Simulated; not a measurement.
# C₂H₈InNOSi: one molecule under many settings

How do the results and run time of C₂H₈InNOSi respond when the settings are drawn wide?

Computed with an electronic-structure code, Gaussian basis. Level: the settings change from run to run.

## Step 1: The geometry

The geometry comes from an earlier relaxation with PBE0-D4 in a triple-zeta def2 set; it is a stationary point, not always the lowest conformer. In takes a core potential in def2 sets; no spin-orbit term is included.

14 atoms, charge 0, spin multiplicity 1.

Atoms are counted from 1 here; the program's logs count them from 0.

Bond lengths: C1–C2 1.330 Å, C1–H7 1.089 Å, C1–H8 1.083 Å, C2–N3 1.434 Å, C2–Si4 1.897 Å, N3–H9 1.014 Å, N3–H10 1.014 Å, Si4–O5 1.663 Å, Si4–In6 2.571 Å, Si4–H11 1.493 Å, O5–H12 0.959 Å, In6–H13 1.728 Å, In6–H14 1.731 Å. Angles: C2–C1–H7 122.6°, C2–C1–H8 120.5°, H7–C1–H8 116.9°, C1–C2–N3 121.9°, C1–C2–Si4 126.8°, N3–C2–Si4 108.4°, C2–N3–H9 112.2°, C2–N3–H10 114.0°, H9–N3–H10 109.1°, C2–Si4–O5 111.8°, C2–Si4–In6 82.7°, C2–Si4–H11 107.2°, O5–Si4–In6 112.3°, O5–Si4–H11 109.4°, In6–Si4–H11 129.4°, Si4–O5–H12 116.4°, Si4–In6–H13 118.3°, Si4–In6–H14 121.3° and more.

## Step 2: SVWN5/def2-mTZVP

Contents of in.yaml:

```yaml
crystal:
  periodic: [false, false, false]
  atoms:
    - {symbol: C, position_ang: [-1.978128, 0.417038, 0.460067]}
    - {symbol: C, position_ang: [-0.749493, 0.319018, -0.040545]}
    - {symbol: N, position_ang: [0.235744, 1.340633, 0.163502]}
    - {symbol: Si, position_ang: [0.139301, -1.271365, -0.569884]}
    - {symbol: O, position_ang: [0.585490, -1.226705, -2.171416]}
    - {symbol: In, position_ang: [1.979341, -0.367593, 0.981885]}
    - {symbol: H, position_ang: [-2.331283, 1.305997, 0.979862]}
    - {symbol: H, position_ang: [-2.668273, -0.414109, 0.387921]}
    - {symbol: H, position_ang: [0.675719, 1.627312, -0.704099]}
    - {symbol: H, position_ang: [-0.115042, 2.161274, 0.645478]}
    - {symbol: H, position_ang: [-0.811834, -2.401345, -0.352478]}
    - {symbol: H, position_ang: [-0.110562, -1.381769, -2.813056]}
    - {symbol: H, position_ang: [1.709599, -0.417018, 2.687909]}
    - {symbol: H, position_ang: [3.439409, 0.308622, 0.344864]}
basis:
  gaussian: {orbitals: def2-mTZVP}
hamiltonian: {xc: {name: SVWN5}}
output: {forces: true}
```

Run with:

```bash
$ dft run in.yaml --threads 2 --pin off --events-out ev --progress --plain --max-ram 31744MiB --backend cpu
```

Standard output:

```text
Functional definition: SVWN5
  name "SVWN5"
  cite "Dirac, Proc. Camb. Phil. Soc. 26, 376 (1930) doi:10.1017/S0305004100016108"
  cite "Slater, Phys. Rev. 81, 385 (1951) doi:10.1103/PhysRev.81.385"
  cite "Vosko, Wilk & Nusair, Can. J. Phys. 58, 1200 (1980) doi:10.1139/p80-159"
  exchange = slater_x
  correlation = vwn5_c
1588 factors; their error is unknown
mean field evaluation 1: about -18688.4027 eV, gradient 9.9e1 eV
mean field evaluation 2: about -18571.7174 eV, gradient 2.2e2 eV
mean field evaluation 4: about -18706.5313 eV, gradient 2.6e1 eV
mean field evaluation 8: about -18708.0892 eV, gradient 3.7e-1 eV
mean field evaluation 16: about -18708.0502 eV, gradient 1.6e-3 eV
mean field -18708.05016918 eV, -687.5081629454 hartree, gradient 5.5e-5 eV, S^2 0.000000; 0 other end points of the search recorded, 0 dependent functions left out
the calculation of the forces begins
reference -18708.05023180 eV, -687.5081652467 hartree; 35, 35 occupied and 128, 128 virtual orbitals, 1588 factors
Total energy: -18708.05023180 eV, -687.5081652467 hartree
Atom 0 at    -1.978128     0.417038     0.460067 Å, force     0.274244    -0.042703    -0.109804 eV/Å
Atom 1 at    -0.749493     0.319018    -0.040545 Å, force     0.276444     0.101098     0.011918 eV/Å
Atom 2 at     0.235744     1.340633     0.163502 Å, force    -0.102909    -0.908764     0.150144 eV/Å
Atom 3 at     0.139301    -1.271365    -0.569884 Å, force     0.150906     0.260076     0.278542 eV/Å
Atom 4 at     0.585490    -1.226705    -2.171416 Å, force     0.677797     0.142736     0.373438 eV/Å
Atom 5 at     1.979341    -0.367593     0.981885 Å, force    -0.252474     0.077629    -0.171228 eV/Å
Atom 6 at    -2.331283     1.305997     0.979862 Å, force    -0.124763     0.293842     0.183028 eV/Å
Atom 7 at    -2.668273    -0.414109     0.387921 Å, force    -0.250118    -0.274828    -0.021123 eV/Å
Atom 8 at     0.675719     1.627312    -0.704099 Å, force     0.297254     0.138593    -0.479621 eV/Å
Atom 9 at    -0.115042     2.161274     0.645478 Å, force    -0.200696     0.484405     0.322662 eV/Å
Atom 10 at    -0.811834    -2.401345    -0.352478 Å, force    -0.152656    -0.153161     0.038797 eV/Å
Atom 11 at    -0.110562    -1.381769    -2.813056 Å, force    -0.593051    -0.127584    -0.567061 eV/Å
Atom 12 at     1.709599    -0.417018     2.687909 Å, force    -0.021799    -0.002424     0.013387 eV/Å
Atom 13 at     3.439409     0.308622     0.344864 Å, force     0.021822     0.011085    -0.023081 eV/Å
Dipole moment:    -0.511498     0.383532    -0.233801 e Å
```

It took 2.2 s on 2 threads of AMD EPYC 7R13, shared host.

Largest force 0.927 eV/Å, dipole 3.27 D.

## Step 3: wB97/x2c-TZVPPall

This run has multiplicity 3, atoms shaken by 0.15 Å, finite nuclei.

Contents of in.yaml:

```yaml
crystal:
  periodic: [false, false, false]
  atoms:
    - {symbol: C, position_ang: [-1.933192, 0.353372, 0.264919]}
    - {symbol: C, position_ang: [-1.065929, 0.714390, -0.190666]}
    - {symbol: N, position_ang: [0.157009, 1.428393, 0.093016]}
    - {symbol: Si, position_ang: [0.318843, -1.133018, -0.559965]}
    - {symbol: O, position_ang: [0.491506, -1.347318, -2.448950]}
    - {symbol: In, position_ang: [1.952910, -0.312735, 0.792547]}
    - {symbol: H, position_ang: [-2.200550, 1.251089, 0.982497]}
    - {symbol: H, position_ang: [-2.629934, -0.682941, 0.534342]}
    - {symbol: H, position_ang: [0.756722, 1.709511, -0.664732]}
    - {symbol: H, position_ang: [0.249230, 2.182430, 0.684088]}
    - {symbol: H, position_ang: [-0.900450, -2.321862, -0.354073]}
    - {symbol: H, position_ang: [0.024954, -1.366073, -3.121987]}
    - {symbol: H, position_ang: [1.547492, -0.726477, 2.794066]}
    - {symbol: H, position_ang: [3.716302, 0.240605, 0.417057]}
basis:
  gaussian: {orbitals: x2c-TZVPPall, nuclear_model: gaussian}
magnetization: {spin_polarized: true, initial_magnetization: 2}
hamiltonian: {xc: {name: wB97}}
output: {forces: true}
```

Run with:

```bash
$ dft run in.yaml --threads 2 --pin off --events-out ev --progress --plain --max-ram 31744MiB --backend cuda --devices 0, --max-vram 18GiB
```

Standard output:

```text
Functional definition: wB97
  name "wB97"
  cite "Chai & Head-Gordon, J. Chem. Phys. 128, 084106 (2008) doi:10.1063/1.2834918"
  cite "Becke, J. Chem. Phys. 107, 8554 (1997) doi:10.1063/1.475007"
  parameter omega = 0.4/bohr
  parameter cx1 = 1.13116
  parameter cx2 = -2.74915
  parameter cx3 = 12.0900
  parameter cx4 = -5.71642
  parameter css1 = -2.55352
  parameter css2 = 11.8926
  parameter css3 = -26.9452
  parameter css4 = 17.0927
  parameter cos1 = 3.99051
  parameter cos2 = -17.0066
  parameter cos3 = 1.07292
  parameter cos4 = 8.88211
  # The coefficients of nought are those of the uniform gas.
  exchange = spin_sum(e_x_unif_sr(omega)*poly(b97_u_x, 1, cx1, cx2, cx3, cx4)) + exact_x_lr(omega)
  correlation = spin_sum(e_c_pw_same_spin*poly(b97_u_same, 1, css1, css2, css3, css4))
      + integral(e_c_pw_opposite_spin*poly(b97_u_opposite, 1, cos1, cos2, cos3, cos4))
1993 factors; their error is unknown
579 factors; integrals over basis functions are off by at most 3.0e-5 eV
mean field evaluation 1: about -173656.4468 eV, gradient 5.6e1 eV
mean field evaluation 2: about -173653.3343 eV, gradient 6.5e1 eV
mean field evaluation 4: about -173669.6044 eV, gradient 4.4e0 eV
mean field evaluation 8: about -173669.9976 eV, gradient 4.9e-1 eV
mean field evaluation 16: about -173669.9940 eV, gradient 3.1e-2 eV
mean field evaluation 32: about -173669.9941 eV, gradient 6.8e-5 eV
mean field -173669.99409927 eV, -6382.2545653982 hartree, gradient 4.7e-5 eV, S^2 2.012923; 4 other end points of the search recorded, 0 dependent functions left out
the calculation of the forces begins
reference -173669.99408854 eV, -6382.2545650040 hartree; 50, 48 occupied and 288, 290 virtual orbitals, 1993 factors
Total energy: -173669.99408854 eV, -6382.2545650040 hartree
Relativity: scalar
Atom 0 at    -1.933192     0.353372     0.264919 Å, force   -31.238663   -11.704681    17.175144 eV/Å
Atom 1 at    -1.065929     0.714390    -0.190666 Å, force    31.566916    12.484159   -13.921678 eV/Å
Atom 2 at     0.157009     1.428393     0.093016 Å, force    -1.417228    -0.740975    -2.654417 eV/Å
Atom 3 at     0.318843    -1.133018    -0.559965 Å, force    -2.354839    -6.355712    -5.932168 eV/Å
Atom 4 at     0.491506    -1.347318    -2.448950 Å, force     7.671400     1.189435    13.454673 eV/Å
Atom 5 at     1.952910    -0.312735     0.792547 Å, force     3.440358    -0.086817     3.415685 eV/Å
Atom 6 at    -2.200550     1.251089     0.982497 Å, force    -0.963354    -1.357003    -0.121672 eV/Å
Atom 7 at    -2.629934    -0.682941     0.534342 Å, force     2.045177     2.954843    -1.379399 eV/Å
Atom 8 at     0.756722     1.709511    -0.664732 Å, force    -0.359943    -0.390376    -1.001572 eV/Å
Atom 9 at     0.249230     2.182430     0.684088 Å, force    -1.123295     1.957847     2.297129 eV/Å
Atom 10 at    -0.900450    -2.321862    -0.354073 Å, force     1.633894     1.986367     0.058178 eV/Å
Atom 11 at     0.024954    -1.366073    -3.121987 Å, force    -7.534130    -0.214185    -9.451461 eV/Å
Atom 12 at     1.547492    -0.726477     2.794066 Å, force     0.334773     0.606092    -2.207713 eV/Å
Atom 13 at     3.716302     0.240605     0.417057 Å, force    -1.701065    -0.328995     0.269272 eV/Å
Dipole moment:    -0.930801     1.024545    -0.077191 e Å
```

Wall time 9.5 s (1 × H100 (card shared with other runs) with 2 threads of AMD EPYC 7R13, shared host); peak host memory 1.2 GiB.

Largest force 37.521 eV/Å, dipole 6.66 D, ⟨S²⟩ 2.013.

## Step 4: PBE/def2-SVP

Options: charge +1, multiplicity 2, D3(BJ) with three-body dispersion, relativity set to scalar, high accuracy.

Contents of in.yaml:

```yaml
crystal:
  periodic: [false, false, false]
  atoms:
    - {symbol: C, position_ang: [-1.978128, 0.417038, 0.460067]}
    - {symbol: C, position_ang: [-0.749493, 0.319018, -0.040545]}
    - {symbol: N, position_ang: [0.235744, 1.340633, 0.163502]}
    - {symbol: Si, position_ang: [0.139301, -1.271365, -0.569884]}
    - {symbol: O, position_ang: [0.585490, -1.226705, -2.171416]}
    - {symbol: In, position_ang: [1.979341, -0.367593, 0.981885]}
    - {symbol: H, position_ang: [-2.331283, 1.305997, 0.979862]}
    - {symbol: H, position_ang: [-2.668273, -0.414109, 0.387921]}
    - {symbol: H, position_ang: [0.675719, 1.627312, -0.704099]}
    - {symbol: H, position_ang: [-0.115042, 2.161274, 0.645478]}
    - {symbol: H, position_ang: [-0.811834, -2.401345, -0.352478]}
    - {symbol: H, position_ang: [-0.110562, -1.381769, -2.813056]}
    - {symbol: H, position_ang: [1.709599, -0.417018, 2.687909]}
    - {symbol: H, position_ang: [3.439409, 0.308622, 0.344864]}
basis:
  gaussian: {orbitals: def2-SVP}
total_charge: 1
magnetization: {spin_polarized: true, initial_magnetization: 1}
hamiltonian: {xc: {name: PBE}, dispersion: d3bjatm, pseudopotentials: {relativity: scalar}}
accuracy: high
output: {forces: true}
```

Run with:

```bash
$ dft run in.yaml --threads 2 --pin off --events-out ev --progress --plain --max-ram 31744MiB --backend cpu
```

Standard output:

```text
Functional definition: PBE
  name "PBE"
  cite "Perdew, Burke & Ernzerhof, Phys. Rev. Lett. 77, 3865 (1996) doi:10.1103/PhysRevLett.77.3865"
  parent pbe
  parameter kappa = 0.804
  parameter beta = 0.06672455060314922
  exchange = pbe_x(kappa = kappa, mu = beta*pi^2/3)
  correlation = pbe_c(beta = beta)
3413 factors; integrals over basis functions are off by at most 8.4e-9 eV
mean field evaluation 1: about -18754.5540 eV, gradient 7.8e1 eV
mean field evaluation 2: about -18385.9653 eV, gradient 2.1e2 eV
mean field evaluation 4: about -18768.3036 eV, gradient 4.9e1 eV
mean field evaluation 8: about -18784.4145 eV, gradient 4.0e0 eV
mean field evaluation 16: about -18784.5452 eV, gradient 1.7e-2 eV
mean field evaluation 32: about -18784.5452 eV, gradient 2.7e-7 eV
mean field -18784.54523864 eV, -690.3193048979 hartree, gradient 3.7e-8 eV, S^2 0.752892; 7 other end points of the search recorded, 0 dependent functions left out
the calculation of the forces begins
reference -18784.54524381 eV, -690.3193050880 hartree; 35, 34 occupied and 105, 106 virtual orbitals, 3413 factors
Total energy: -18784.91454440 eV, -690.3328766342 hartree
Relativity: scalar
Atom 0 at    -1.978128     0.417038     0.460067 Å, force    -0.830888    -0.532340     0.341153 eV/Å
Atom 1 at    -0.749493     0.319018    -0.040545 Å, force     2.271652     0.717271     0.295476 eV/Å
Atom 2 at     0.235744     1.340633     0.163502 Å, force    -0.004907    -0.556095     0.236513 eV/Å
Atom 3 at     0.139301    -1.271365    -0.569884 Å, force    -2.027765    -0.951235    -1.789327 eV/Å
Atom 4 at     0.585490    -1.226705    -2.171416 Å, force     1.015473     0.485794     0.926720 eV/Å
Atom 5 at     1.979341    -0.367593     0.981885 Å, force     0.840984     0.938757     1.168059 eV/Å
Atom 6 at    -2.331283     1.305997     0.979862 Å, force    -0.265504     0.622728    -0.070166 eV/Å
Atom 7 at    -2.668273    -0.414109     0.387921 Å, force    -0.420512    -0.554266     0.163604 eV/Å
Atom 8 at     0.675719     1.627312    -0.704099 Å, force     0.328486     0.297874    -0.645135 eV/Å
Atom 9 at    -0.115042     2.161274     0.645478 Å, force    -0.143227     0.609789     0.383035 eV/Å
Atom 10 at    -0.811834    -2.401345    -0.352478 Å, force     0.165972    -0.303281     0.292981 eV/Å
Atom 11 at    -0.110562    -1.381769    -2.813056 Å, force    -0.517208    -0.372847    -0.733917 eV/Å
Atom 12 at     1.709599    -0.417018     2.687909 Å, force    -0.401199    -0.271780     0.017245 eV/Å
Atom 13 at     3.439409     0.308622     0.344864 Å, force    -0.011355    -0.130368    -0.586240 eV/Å
Dipole moment:    -0.766086     0.313079    -0.251797 e Å
```

Wall time 20 s (2 threads of AMD EPYC 7R13, shared host); peak memory 0.75 GiB.

Largest force 2.867 eV/Å, ⟨S²⟩ 0.753.

## Step 5: PBE0/def2-TZVP

Options: D4 dispersion.

in.yaml: that of step 4 with these lines changed.

```diff
@@ -18,7 +18,3 @@
 basis:
-  gaussian: {orbitals: def2-SVP}
-total_charge: 1
-magnetization: {spin_polarized: true, initial_magnetization: 1}
-hamiltonian: {xc: {name: PBE}, dispersion: d3bjatm, pseudopotentials: {relativity: scalar}}
-accuracy: high
-output: {forces: true}
+  gaussian: {orbitals: def2-TZVP}
+hamiltonian: {xc: {name: PBE0}, dispersion: d4}
```

The command is unchanged.

Standard output:

```text
Functional definition: PBE0
  name "PBE0"
  cite "Adamo & Barone, J. Chem. Phys. 110, 6158 (1999) doi:10.1063/1.478522"
  cite "Perdew, Burke & Ernzerhof, Phys. Rev. Lett. 77, 3865 (1996) doi:10.1103/PhysRevLett.77.3865"
  parent pbe
  parameter a = 0.25
  parameter kappa = 0.804
  parameter beta = 0.06672455060314922
  exchange = (1 - a)*pbe_x(kappa = kappa, mu = beta*pi^2/3) + a*exact_x
  correlation = pbe_c(beta = beta)
1767 factors; their error is unknown
mean field evaluation 1: about -18773.9480 eV, gradient 7.8e1 eV
mean field evaluation 2: about -18758.7529 eV, gradient 1.1e2 eV
mean field evaluation 4: about -18785.6257 eV, gradient 8.2e0 eV
mean field evaluation 8: about -18785.7807 eV, gradient 1.7e-1 eV
mean field evaluation 16: about -18785.8594 eV, gradient 5.9e-4 eV
mean field -18785.85941733 eV, -690.3676000740 hartree, gradient 8.3e-5 eV, S^2 0.000000; 0 other end points of the search recorded, 0 dependent functions left out
reference -18785.85946679 eV, -690.3676018915 hartree; 35, 35 occupied and 224, 224 virtual orbitals, 1767 factors
Total energy: -18786.18939032 eV, -690.3797263577 hartree
```

Run time: 6 s. Hardware: 2 threads of AMD EPYC 7R13, shared host; peak memory 0.67 GiB.

## Step 6: PBE/x2c-TZVPPall

This run has the search for lower states set to full.

in.yaml: that of step 5 with these lines changed.

```diff
@@ -18,3 +18,5 @@
 basis:
-  gaussian: {orbitals: def2-TZVP}
-hamiltonian: {xc: {name: PBE0}, dispersion: d4}
+  gaussian: {orbitals: x2c-TZVPPall}
+hamiltonian: {xc: {name: PBE}}
+scf: {lower_state_search: full}
+output: {forces: true}
```

Run with:

```bash
$ dft run in.yaml --threads 2 --pin off --events-out ev --progress --plain --max-ram 31744MiB --backend cuda --devices 0, --max-vram 18GiB
```

Standard output:

```text
Functional definition: PBE
  name "PBE"
  cite "Perdew, Burke & Ernzerhof, Phys. Rev. Lett. 77, 3865 (1996) doi:10.1103/PhysRevLett.77.3865"
  parent pbe
  parameter kappa = 0.804
  parameter beta = 0.06672455060314922
  exchange = pbe_x(kappa = kappa, mu = beta*pi^2/3)
  correlation = pbe_c(beta = beta)
1993 factors; their error is unknown
mean field evaluation 1: about -173631.8933 eV, gradient 9.7e1 eV
mean field evaluation 2: about -173520.7518 eV, gradient 2.2e2 eV
mean field evaluation 4: about -173649.7726 eV, gradient 2.3e1 eV
mean field evaluation 8: about -173650.9643 eV, gradient 3.7e-1 eV
mean field evaluation 16: about -173650.9266 eV, gradient 8.3e-3 eV
mean field -173650.92662820 eV, -6381.5538487608 hartree, gradient 3.8e-5 eV, S^2 0.000000; 0 other end points of the search recorded, 0 dependent functions left out
the calculation of the forces begins
reference -173650.92668425 eV, -6381.5538508206 hartree; 49, 49 occupied and 289, 289 virtual orbitals, 1993 factors
Total energy: -173650.92668425 eV, -6381.5538508206 hartree
Relativity: scalar
Atom 0 at    -1.978128     0.417038     0.460067 Å, force    -0.377829     0.020824     0.143845 eV/Å
Atom 1 at    -0.749493     0.319018    -0.040545 Å, force     0.225595    -0.146717    -0.200317 eV/Å
Atom 2 at     0.235744     1.340633     0.163502 Å, force     0.157729    -0.072238     0.111811 eV/Å
Atom 3 at     0.139301    -1.271365    -0.569884 Å, force    -0.055537    -0.120247     0.293129 eV/Å
Atom 4 at     0.585490    -1.226705    -2.171416 Å, force     0.511483     0.073405    -0.209058 eV/Å
Atom 5 at     1.979341    -0.367593     0.981885 Å, force     0.063509    -0.063352     0.011847 eV/Å
Atom 6 at    -2.331283     1.305997     0.979862 Å, force    -0.091503     0.188249     0.120582 eV/Å
Atom 7 at    -2.668273    -0.414109     0.387921 Å, force    -0.158208    -0.162948    -0.004291 eV/Å
Atom 8 at     0.675719     1.627312    -0.704099 Å, force     0.179033     0.099398    -0.266125 eV/Å
Atom 9 at    -0.115042     2.161274     0.645478 Å, force    -0.118960     0.318530     0.176373 eV/Å
Atom 10 at    -0.811834    -2.401345    -0.352478 Å, force    -0.117205    -0.126119     0.039277 eV/Å
Atom 11 at    -0.110562    -1.381769    -2.813056 Å, force    -0.333058    -0.076095    -0.313252 eV/Å
Atom 12 at     1.709599    -0.417018     2.687909 Å, force    -0.024305     0.000362     0.152834 eV/Å
Atom 13 at     3.439409     0.308622     0.344864 Å, force     0.139255     0.066948    -0.056656 eV/Å
Dipole moment:    -0.494964     0.370311    -0.252577 e Å
```

Run time: 4.2 s. Hardware: 1 × H100 (card shared with other runs) with 2 threads of AMD EPYC 7R13, shared host; peak host memory 0.88 GiB.

Largest force 0.557 eV/Å, dipole 3.21 D.

## Step 7: BCCD(T)/def2-SVPD

Options: a point charge of -1.00 e beside it, 1 DIIS vectors.

in.yaml: that of step 6 with these lines changed.

```diff
@@ -18,5 +18,4 @@
 basis:
-  gaussian: {orbitals: x2c-TZVPPall}
-hamiltonian: {xc: {name: PBE}}
-scf: {lower_state_search: full}
-output: {forces: true}
+  gaussian: {orbitals: def2-SVPD, point_charges: [{charge: -1.00, position_ang: [8.172, 0.703, 0.893]}]}
+hamiltonian: {xc: {name: HF}}
+correlation: {method: bccd_t, diis_vectors: 1}
```

Same command.

Standard output:

```text
Functional definition: HF
  name "HF"
  cite "Fock, Z. Phys. 61, 126 (1930) doi:10.1007/BF01340294"
  parent pbe
  exchange = exact_x
  correlation = 0
2108 factors; integrals over basis functions are off by at most 1.1e-3 eV
mean field evaluation 1: about -18705.7596 eV, gradient 4.3e1 eV
mean field evaluation 2: about -18706.0387 eV, gradient 4.3e1 eV
mean field evaluation 4: about -18710.5736 eV, gradient 4.7e0 eV
mean field evaluation 8: about -18710.6545 eV, gradient 2.7e-1 eV
mean field evaluation 16: about -18709.1987 eV, gradient 2.4e1 eV
mean field -18710.65499108 eV, -687.6038883847 hartree, gradient 5.2e-6 eV, S^2 0.000000; 0 other end points of the search recorded, 0 dependent functions left out
13 core orbitals not correlated: weight in the atoms' cores, before any rotation towards them, 1.000 or more for the frozen orbitals, at most 0.000 for the correlated occupied ones
reference -18710.65499108 eV, -687.6038883847 hartree; 22, 22 occupied and 168, 168 virtual orbitals, 2108 factors
second order -23.49779818 eV of doubles, -0.00000000 eV of singles
cycle   1  -24.26905044 eV  change   -7.7e-1 eV  update   1.3e-1
cycle   2  -24.92574903 eV  change   -6.6e-1 eV  update   4.0e-2
cycle   3  -24.97399324 eV  change   -4.8e-2 eV  update   2.2e-2
cycle   4  -25.03953457 eV  change   -6.6e-2 eV  update   9.5e-3
cycle   5  -25.05345663 eV  change   -1.4e-2 eV  update   5.5e-3
cycle   6  -25.06340574 eV  change   -9.9e-3 eV  update   2.7e-3
cycle   7  -25.06470571 eV  change   -1.3e-3 eV  update   1.6e-3
cycle   8  -25.06704787 eV  change   -2.3e-3 eV  update   8.5e-4
cycle   9  -25.06738930 eV  change   -3.4e-4 eV  update   5.1e-4
cycle  10  -25.06791773 eV  change   -5.3e-4 eV  update   2.7e-4
cycle  11  -25.06793362 eV  change   -1.6e-5 eV  update   1.6e-4
cycle  12  -25.06808115 eV  change   -1.5e-4 eV  update   9.1e-5
cycle  13  -25.06808744 eV  change   -6.3e-6 eV  update   5.5e-5
cycle  14  -25.06812959 eV  change   -4.2e-5 eV  update   3.0e-5
cycle  15  -25.06812728 eV  change    2.3e-6 eV  update   1.8e-5
perturbative correction -0.98275667 eV, -0.0361156413 hartree
Total energy: -18736.70587502 eV, -688.5612407116 hartree
```

Run time: 6.5 s. Hardware: 1 × H100 (card shared with other runs) with 2 threads of AMD EPYC 7R13, shared host; peak host memory 0.84 GiB.

[end of part 1 of 2]
